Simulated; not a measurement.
# C₅H₁₂N₂Sn: a spread of methods and bases

Aim: run C₅H₁₂N₂Sn under a spread of inputs, and see what each costs and gives.

Computed with an electronic-structure code, Gaussian basis. Level: the settings change from run to run.

## Step 1: The geometry

The geometry comes from an earlier relaxation with PBE0-D4 in a triple-zeta def2 set; it is a stationary point, not always the lowest conformer. Sn takes a core potential in def2 sets; no spin-orbit term is included.

20 atoms, charge 0, spin multiplicity 1.

Atoms are counted from 1 here; the program's logs count them from 0.

Bond lengths: C1–C2 1.494 Å, C1–H9 1.088 Å, C1–H10 1.093 Å, C1–H11 1.093 Å, C2–N3 1.321 Å, C2–N7 1.320 Å, N3–C4 1.432 Å, N3–Sn5 2.220 Å, C4–H12 1.098 Å, C4–H13 1.098 Å, C4–H14 1.091 Å, Sn5–C6 2.197 Å, Sn5–N7 2.222 Å, C6–H15 1.094 Å, C6–H16 1.094 Å, C6–H17 1.091 Å, N7–C8 1.433 Å, C8–H18 1.098 Å and more. Angles: C2–C1–H9 111.9°, C2–C1–H10 110.1°, C2–C1–H11 110.1°, H9–C1–H10 108.8°, H9–C1–H11 108.7°, H10–C1–H11 107.1°, C1–C2–N3 122.7°, C1–C2–N7 124.7°, N3–C2–N7 112.6°, C2–N3–C4 123.4°, C2–N3–Sn5 94.0°, C4–N3–Sn5 142.1°, N3–C4–H12 113.0°, N3–C4–H13 112.5°, N3–C4–H14 109.2°, H12–C4–H13 107.6°, H12–C4–H14 107.2°, H13–C4–H14 107.1° and more.

## Step 2: B2GP-PLYP/def2-TZVP

This run has charge +1, multiplicity 2, a point charge of -1.00 e beside it.

in.yaml

```yaml
crystal:
  periodic: [false, false, false]
  atoms:
    - {symbol: C, position_ang: [1.960284, -0.251589, -0.446842]}
    - {symbol: C, position_ang: [0.520420, -0.375381, -0.068930]}
    - {symbol: N, position_ang: [-0.436573, -0.569849, -0.958874]}
    - {symbol: C, position_ang: [-0.189664, -0.718149, -2.361956]}
    - {symbol: Sn, position_ang: [-2.027844, -0.794366, 0.573312]}
    - {symbol: C, position_ang: [-2.595476, 1.324861, 0.458589]}
    - {symbol: N, position_ang: [0.060364, -0.318562, 1.166855]}
    - {symbol: C, position_ang: [0.877641, -0.139104, 2.330767]}
    - {symbol: H, position_ang: [2.590855, -0.049061, 0.416493]}
    - {symbol: H, position_ang: [2.090685, 0.553655, -1.173654]}
    - {symbol: H, position_ang: [2.303803, -1.174049, -0.922661]}
    - {symbol: H, position_ang: [0.442300, -1.585229, -2.597335]}
    - {symbol: H, position_ang: [0.286579, 0.168571, -2.800238]}
    - {symbol: H, position_ang: [-1.139124, -0.861490, -2.879744]}
    - {symbol: H, position_ang: [-3.388972, 1.463861, -0.281098]}
    - {symbol: H, position_ang: [-2.979793, 1.664885, 1.424460]}
    - {symbol: H, position_ang: [-1.735057, 1.935427, 0.180218]}
    - {symbol: H, position_ang: [1.630320, -0.928304, 2.453860]}
    - {symbol: H, position_ang: [1.396581, 0.827634, 2.336354]}
    - {symbol: H, position_ang: [0.241073, -0.164260, 3.216624]}
basis:
  gaussian: {orbitals: def2-TZVP, point_charges: [{charge: -1.00, position_ang: [7.136, 0.121, -0.439]}]}
total_charge: 1
magnetization: {spin_polarized: true, initial_magnetization: 1}
hamiltonian: {xc: {name: B2GP-PLYP}}
output: {forces: true}
```

The run is started by

```
$ dft run in.yaml --threads 5 --pin off --events-out ev --progress --plain --max-ram 66560MiB --backend cuda --devices 0, --max-vram 37GiB
```

The log of the run:

```text
Functional definition: B2GP-PLYP
  name "B2GP-PLYP"
  cite "Karton, Tarnopolsky, Lamère, Schatz & Martin, J. Phys. Chem. A 112, 12868 (2008) doi:10.1021/jp801805p"
  cite "Becke, Phys. Rev. A 38, 3098 (1988) doi:10.1103/PhysRevA.38.3098"
  cite "Lee, Yang & Parr, Phys. Rev. B 37, 785 (1988) doi:10.1103/PhysRevB.37.785"
  parameter a = 0.65
  parameter c = 0.36
  exchange = (1 - a)*b88_x + a*exact_x
  correlation = (1 - c)*lyp_c + c*(mp2_os + mp2_ss)
2466 factors; integrals over basis functions are off by at most 1.2e-3 eV
mean field evaluation 1: about -14139.5141 eV, gradient 6.0e1 eV
mean field evaluation 2: about -14139.7888 eV, gradient 6.0e1 eV
mean field evaluation 4: about -14155.0530 eV, gradient 1.9e1 eV
mean field evaluation 8: about -14156.7602 eV, gradient 5.9e-1 eV
mean field evaluation 16: about -14156.7827 eV, gradient 4.2e-2 eV
mean field evaluation 32: about -14156.7828 eV, gradient 4.7e-5 eV
mean field evaluation 64: about -14156.7239 eV, gradient 1.3e0 eV
mean field -14156.91662425 eV, -520.2570900384 hartree, gradient 2.1e-6 eV, S^2 0.865451; 6 other end points of the search recorded, 0 dependent functions left out
11 core orbitals not correlated: weight in the atoms' cores, before any rotation towards them, 1.000 or more for the frozen orbitals, at most 0.000 for the correlated occupied ones
reference -14156.91678141 eV, -520.2570958139 hartree; 28, 27 occupied and 300, 301 virtual orbitals, 2466 factors
second order -46.96755668 eV of doubles, -0.00000000 eV of singles
the calculation of the forces begins
Total energy: -14173.82510181 eV, -520.8784651279 hartree
Atom 0 at     1.960284    -0.251589    -0.446842 Å, force     0.005319    -0.004290     0.091975 eV/Å
Atom 1 at     0.520420    -0.375381    -0.068930 Å, force     2.358491     0.337611    -0.543983 eV/Å
Atom 2 at    -0.436573    -0.569849    -0.958874 Å, force    -0.030392    -0.036618     0.048916 eV/Å
Atom 3 at    -0.189664    -0.718149    -2.361956 Å, force    -0.327686     0.001085    -0.715163 eV/Å
Atom 4 at    -2.027844    -0.794366     0.573312 Å, force    -2.031252    -0.238944     0.506855 eV/Å
Atom 5 at    -2.595476     1.324861     0.458589 Å, force     0.130819    -0.084957    -0.026039 eV/Å
Atom 6 at     0.060364    -0.318562     1.166855 Å, force    -0.005712     0.024349    -0.127354 eV/Å
Atom 7 at     0.877641    -0.139104     2.330767 Å, force    -0.002666     0.087963     0.803343 eV/Å
Atom 8 at     2.590855    -0.049061     0.416493 Å, force     0.017839    -0.031352    -0.195136 eV/Å
Atom 9 at     2.090685     0.553655    -1.173654 Å, force     0.029908    -0.068574     0.090324 eV/Å
Atom 10 at     2.303803    -1.174049    -0.922661 Å, force     0.025447     0.090028     0.067262 eV/Å
Atom 11 at     0.442300    -1.585229    -2.597335 Å, force     0.036932     0.181197     0.310481 eV/Å
Atom 12 at     0.286579     0.168571    -2.800238 Å, force     0.069508    -0.112478     0.296079 eV/Å
Atom 13 at    -1.139124    -0.861490    -2.879744 Å, force     0.101998     0.016478     0.177764 eV/Å
Atom 14 at    -3.388972     1.463861    -0.281098 Å, force     0.106623    -0.047512     0.074498 eV/Å
Atom 15 at    -2.979793     1.664885     1.424460 Å, force     0.066583    -0.070231    -0.102685 eV/Å
Atom 16 at    -1.735057     1.935427     0.180218 Å, force    -0.116278     0.043635     0.025464 eV/Å
Atom 17 at     1.630320    -0.928304     2.453860 Å, force    -0.082078     0.115293    -0.323328 eV/Å
Atom 18 at     1.396581     0.827634     2.336354 Å, force    -0.033743    -0.167841    -0.279376 eV/Å
Atom 19 at     0.241073    -0.164260     3.216624 Å, force     0.011675    -0.011032    -0.205540 eV/Å
Dipole moment:     1.531481     0.109602    -0.325991 e Å
```

It took 32 s on 1 × H100 (card shared with other runs) with 5 threads of AMD EPYC 7R13, shared host; peak host memory 2.6 GiB.

Largest force 2.444 eV/Å, ⟨S²⟩ 0.865. The spin excess of 0.12 shows a contaminated determinant.

## Step 3: r2SCAN/x2c-TZVPPall

Options: D3(BJ) with three-body dispersion.

Changes to in.yaml since step 2:

```diff
@@ -24,6 +24,3 @@
 basis:
-  gaussian: {orbitals: def2-TZVP, point_charges: [{charge: -1.00, position_ang: [7.136, 0.121, -0.439]}]}
-total_charge: 1
-magnetization: {spin_polarized: true, initial_magnetization: 1}
-hamiltonian: {xc: {name: B2GP-PLYP}}
-output: {forces: true}
+  gaussian: {orbitals: x2c-TZVPPall}
+hamiltonian: {xc: {name: r2SCAN}, dispersion: d3bjatm}
```

The command is unchanged.

The log of the run:

```text
Functional definition: r2SCAN
  name "r2SCAN"
  cite "Furness, Kaplan, Ning, Perdew & Sun, J. Phys. Chem. Lett. 11, 8208 (2020) doi:10.1021/acs.jpclett.0c02405"
  cite "Furness, Kaplan, Ning, Perdew & Sun, J. Phys. Chem. Lett. 11, 9248 (2020) doi:10.1021/acs.jpclett.0c03077"
  parent r2scan
  parameter k0 = 0.174
  parameter k1 = 0.065
  parameter a1 = 4.9479
  exchange = r2scan_x(k0 = k0, k1 = k1, a1 = a1)
  correlation = r2scan_c
2486 factors; their error is unknown
mean field evaluation 1: about -176413.2347 eV, gradient 1.1e2 eV
mean field evaluation 2: about -176329.8451 eV, gradient 1.9e2 eV
mean field evaluation 4: about -176438.3483 eV, gradient 1.8e1 eV
mean field evaluation 8: about -176439.1452 eV, gradient 4.3e-1 eV
mean field evaluation 16: about -176439.1025 eV, gradient 1.5e-2 eV
mean field -176439.10246579 eV, -6484.0174208989 hartree, gradient 2.0e-5 eV, S^2 0.000000; 0 other end points of the search recorded, 0 dependent functions left out
reference -176439.10248175 eV, -6484.0174214851 hartree; 53, 53 occupied and 392, 392 virtual orbitals, 2486 factors
Total energy: -176439.26405573 eV, -6484.0233592195 hartree
Relativity: scalar
```

It took 14 s on 1 × H100 (card shared with other runs) with 5 threads of AMD EPYC 7R13, shared host.

## Step 4: PBE0-DH/def2-mTZVPP

Changes to in.yaml since step 3:

```diff
@@ -24,3 +24,4 @@
 basis:
-  gaussian: {orbitals: x2c-TZVPPall}
-hamiltonian: {xc: {name: r2SCAN}, dispersion: d3bjatm}
+  gaussian: {orbitals: def2-mTZVPP}
+hamiltonian: {xc: {name: PBE0-DH}}
+output: {forces: true}
```

The run is started by

```
$ dft run in.yaml --threads 5 --pin off --events-out ev --progress --plain --max-ram 66560MiB --backend cpu
```

The log of the run:

```text
Functional definition: PBE0-DH
  name "PBE0-DH"
  cite "Brémond & Adamo, J. Chem. Phys. 135, 024106 (2011) doi:10.1063/1.3604569"
  cite "Perdew, Burke & Ernzerhof, Phys. Rev. Lett. 77, 3865 (1996) doi:10.1103/PhysRevLett.77.3865"
  parameter a = 1/2
  parameter c = 1/8
  exchange = (1 - a)*pbe_x + a*exact_x
  correlation = (1 - c)*pbe_c + c*(mp2_os + mp2_ss)
2319 factors; integrals over basis functions are off by at most 1.1e-3 eV
mean field evaluation 1: about -14166.2898 eV, gradient 7.0e1 eV
mean field evaluation 2: about -14166.3754 eV, gradient 7.0e1 eV
mean field evaluation 4: about -14177.2300 eV, gradient 9.4e0 eV
mean field evaluation 8: about -14177.4180 eV, gradient 7.5e-1 eV
mean field evaluation 16: about -14177.4194 eV, gradient 2.9e-4 eV
mean field -14177.41939395 eV, -521.0105529275 hartree, gradient 8.5e-6 eV, S^2 0.000000; 0 other end points of the search recorded, 0 dependent functions left out
11 core orbitals not correlated: weight in the atoms' cores, before any rotation towards them, 1.000 or more for the frozen orbitals, at most 0.000 for the correlated occupied ones
reference -14177.41941930 eV, -521.0105538591 hartree; 28, 28 occupied and 200, 200 virtual orbitals, 2319 factors
second order -42.74545636 eV of doubles, -0.00000000 eV of singles
the calculation of the forces begins
Total energy: -14182.76260134 eV, -521.2069121775 hartree
Atom 0 at     1.960284    -0.251589    -0.446842 Å, force     0.077965    -0.002358    -0.055467 eV/Å
Atom 1 at     0.520420    -0.375381    -0.068930 Å, force    -0.046312    -0.020425     0.017383 eV/Å
Atom 2 at    -0.436573    -0.569849    -0.958874 Å, force     0.076498     0.035797     0.075375 eV/Å
Atom 3 at    -0.189664    -0.718149    -2.361956 Å, force     0.068871    -0.022982    -0.149041 eV/Å
Atom 4 at    -2.027844    -0.794366     0.573312 Å, force    -0.020749     0.040737     0.001177 eV/Å
Atom 5 at    -2.595476     1.324861     0.458589 Å, force    -0.029933     0.032360     0.004151 eV/Å
Atom 6 at     0.060364    -0.318562     1.166855 Å, force     0.035962     0.008813    -0.106018 eV/Å
Atom 7 at     0.877641    -0.139104     2.330767 Å, force     0.114746     0.013795     0.109638 eV/Å
Atom 8 at     2.590855    -0.049061     0.416493 Å, force    -0.064930    -0.017891    -0.074633 eV/Å
Atom 9 at     2.090685     0.553655    -1.173654 Å, force    -0.022988    -0.071866     0.080166 eV/Å
Atom 10 at     2.303803    -1.174049    -0.922661 Å, force    -0.044885     0.086256     0.058271 eV/Å
Atom 11 at     0.442300    -1.585229    -2.597335 Å, force    -0.079959     0.095037     0.047829 eV/Å
Atom 12 at     0.286579     0.168571    -2.800238 Å, force    -0.061311    -0.091332     0.064148 eV/Å
Atom 13 at    -1.139124    -0.861490    -2.879744 Å, force     0.091363     0.016188     0.070621 eV/Å
Atom 14 at    -3.388972     1.463861    -0.281098 Å, force     0.079102     0.002476     0.075235 eV/Å
Atom 15 at    -2.979793     1.664885     1.424460 Å, force     0.036315    -0.018320    -0.101763 eV/Å
Atom 16 at    -1.735057     1.935427     0.180218 Å, force    -0.092698    -0.061999     0.029165 eV/Å
Atom 17 at     1.630320    -0.928304     2.453860 Å, force    -0.099239     0.079317    -0.028070 eV/Å
Atom 18 at     1.396581     0.827634     2.336354 Å, force    -0.070096    -0.103680    -0.013785 eV/Å
Atom 19 at     0.241073    -0.164260     3.216624 Å, force     0.052280     0.000078    -0.104379 eV/Å
Dipole moment:     0.628449     0.059764    -0.155573 e Å
```

It took 29 s on 5 threads of AMD EPYC 7R13, shared host.

Largest force 0.166 eV/Å, dipole 3.12 D.

## Step 5: B2GP-PLYP/def2-SVP

Changes to in.yaml since step 4:

```diff
@@ -24,4 +24,3 @@
 basis:
-  gaussian: {orbitals: def2-mTZVPP}
-hamiltonian: {xc: {name: PBE0-DH}}
-output: {forces: true}
+  gaussian: {orbitals: def2-SVP}
+hamiltonian: {xc: {name: B2GP-PLYP}}
```

The command is unchanged.

The log of the run:

```text
Functional definition: B2GP-PLYP
  name "B2GP-PLYP"
  cite "Karton, Tarnopolsky, Lamère, Schatz & Martin, J. Phys. Chem. A 112, 12868 (2008) doi:10.1021/jp801805p"
  cite "Becke, Phys. Rev. A 38, 3098 (1988) doi:10.1103/PhysRevA.38.3098"
  cite "Lee, Yang & Parr, Phys. Rev. B 37, 785 (1988) doi:10.1103/PhysRevB.37.785"
  parameter a = 0.65
  parameter c = 0.36
  exchange = (1 - a)*b88_x + a*exact_x
  correlation = (1 - c)*lyp_c + c*(mp2_os + mp2_ss)
1982 factors; integrals over basis functions are off by at most 1.4e-3 eV
mean field evaluation 1: about -14144.7613 eV, gradient 5.5e1 eV
mean field evaluation 2: about -14144.7668 eV, gradient 5.5e1 eV
mean field evaluation 4: about -14152.3816 eV, gradient 5.0e0 eV
mean field evaluation 8: about -14152.4439 eV, gradient 4.0e-1 eV
mean field evaluation 16: about -14152.4444 eV, gradient 9.7e-5 eV
mean field -14152.44438292 eV, -520.0927382010 hartree, gradient 6.9e-6 eV, S^2 0.000000; 0 other end points of the search recorded, 0 dependent functions left out
11 core orbitals not correlated: weight in the atoms' cores, before any rotation towards them, 1.000 or more for the frozen orbitals, at most 0.000 for the correlated occupied ones
reference -14152.44453180 eV, -520.0927436721 hartree; 28, 28 occupied and 145, 145 virtual orbitals, 1982 factors
second order -36.09938733 eV of doubles, -0.00000000 eV of singles
Total energy: -14165.44031124 eV, -520.5703297576 hartree
```

It took 8.5 s on 5 threads of AMD EPYC 7R13, shared host.

(Part 1 of 2 ends here.)
